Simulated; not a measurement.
# RbBrF6: relaxation and properties

This session takes RbBrF6 and sets out to find the equilibrium cell.

Method: DFT PBE, scalar-relativistic, plane waves, PAW.

**Experimental background.**

From “Bromine Pentafluoride BrF5, the Formation of [BrF6]− Salts, and the Stereochemical (In)activity of the Bromine Lone Pairs”, 2022, pmc:10092034, for a bulk crystal of RbBrF6 at 100 K: lattice constant a 7.576 ± 0.003 Å; lattice constant c 7.568 ± 0.005 Å.

How close the calculation comes is told below.

## (1) Starting point

Symmetry: R-3, No. 148, trigonal system. The conventional cell has a = 7.576 Å, b = 7.576 Å, c = 7.568 Å, α = 90.00°, β = 90.00°, γ = 120.00°. Around Br (site symmetry -3) lie 6 F at 1.86 Å. Around Rb (site symmetry -3) lie 12 F at 2.95 to 3.07 Å. F (site symmetry 1) is surrounded by 1 Br at 1.86 Å.

Structure file:

```
CELL_PARAMETERS angstrom
3.78800 2.18700 2.52267
-3.78800 2.18700 2.52267
0.00000 -4.37401 2.52267
ATOMIC_POSITIONS crystal
Br 0.00000 0.00000 0.00000
Rb 0.50000 0.50000 0.50000
F 0.30470 0.20860 0.92380
F 0.69530 0.79140 0.07620
F 0.92380 0.30470 0.20860
F 0.07620 0.69530 0.79140
F 0.20860 0.92380 0.30470
F 0.79140 0.07620 0.69530
```

## (2) A first look at the start

input.yaml reads:

```yaml
crystal:
  lattice:
    - [3.788, 2.18700282, 2.52266667]
    - [-3.788, 2.18700282, 2.52266667]
    - [0.0, -4.37400564, 2.52266667]
  atoms:
    - { symbol: Br, position: [1.0, 0.0, 0.0] }
    - { symbol: Rb, position: [0.5, 0.5, 0.5] }
    - { symbol: F, position: [0.3047, 0.2086, 0.9238] }
    - { symbol: F, position: [0.6953, 0.7914, 0.0762] }
    - { symbol: F, position: [0.9238, 0.3047, 0.2086] }
    - { symbol: F, position: [0.0762, 0.6953, 0.7914] }
    - { symbol: F, position: [0.2086, 0.9238, 0.3047] }
    - { symbol: F, position: [0.7914, 0.0762, 0.6953] }
basis:
  ecutwfc: 420
kpoints:
  mp_grid: { grid: [6, 6, 6] }
hamiltonian:
  xc: pbe
scf:
  occupations: { method: gaussian, width: 0.1 }
output:
  forces: true
  stress: true
  eigenvalues: true
```

Command:

```sh
$ dft run input.yaml --threads 4 --pin off --max-ram 10240MiB --backend cpu --events-out ev --progress --plain --runs-dir out
```

Output (excerpt; [...] marks lines left out):

```text
Warning: RAYON_NUM_THREADS=4 ignored (pool sized by the plan → 4); use --threads N
[...]
Pseudopotentials: kind: paw
Pseudopotential: Br, paw, valence charge 7, recommended cutoff 420 eV (normal), Br.paw
Pseudopotential: Rb, paw, valence charge 9, recommended cutoff 420 eV (normal), Rb.paw
Pseudopotential: F, paw, valence charge 7, recommended cutoff 420 eV (normal), F.paw
Functional definition: PBE
[...]
Crystal: 8 atoms, lattice volume = 125.392 Å³
Basis set: ecut = 420 eV, 2463 PW (Γ), exchange–correlation on 72×72×72 points (8 copies of the dense FFT grid, shifted against one another)
Bands: 37, of which v1, the nominal top of the filled ones, is band 29 counted from 1 (28 counted from 0)
Symmetry: 6 space group operations
[...]
E sigma→0 (E₀):  -10896.067223 eV
Fermi energy:    3.543311 eV
[...]
--- Forces (eV/Å), atoms counted from 1 ---
  atom   1  Br     0.00000000    -0.00000000     0.00000000
  atom   2  Rb    -0.00000000     0.00000000     0.00000000
  atom   3  F      0.14562483     0.57125775     0.41146524
  atom   4  F     -0.14562483    -0.57125775    -0.41146524
  atom   5  F     -0.56753614    -0.15951407     0.41146524
  atom   6  F      0.56753614     0.15951407    -0.41146524
  atom   7  F      0.42191131    -0.41174368     0.41146524
  atom   8  F     -0.42191131     0.41174368    -0.41146524
[...]
--- Stress (GPa, compression-positive) ---
        5.653534       0.000000      -0.000000
       -0.000000       5.653534       0.000000
       -0.000000       0.000000       5.532337
  P = ⅓ Tr σ = 5.6131 GPa (56.131 kbar)
--- Band table (eV; the first three rows and the last of 40) ---
[...]
```

Run time: 3.3 s. Hardware: 4 threads of AMD EPYC 7B13 (Zen 3), shared host; peak memory 0.55 GiB.

Read-out: pressure 5.6 GPa, largest force 0.72 eV/Å, gap on this mesh 4.16 eV.

(Continued in part 2 of 3.)
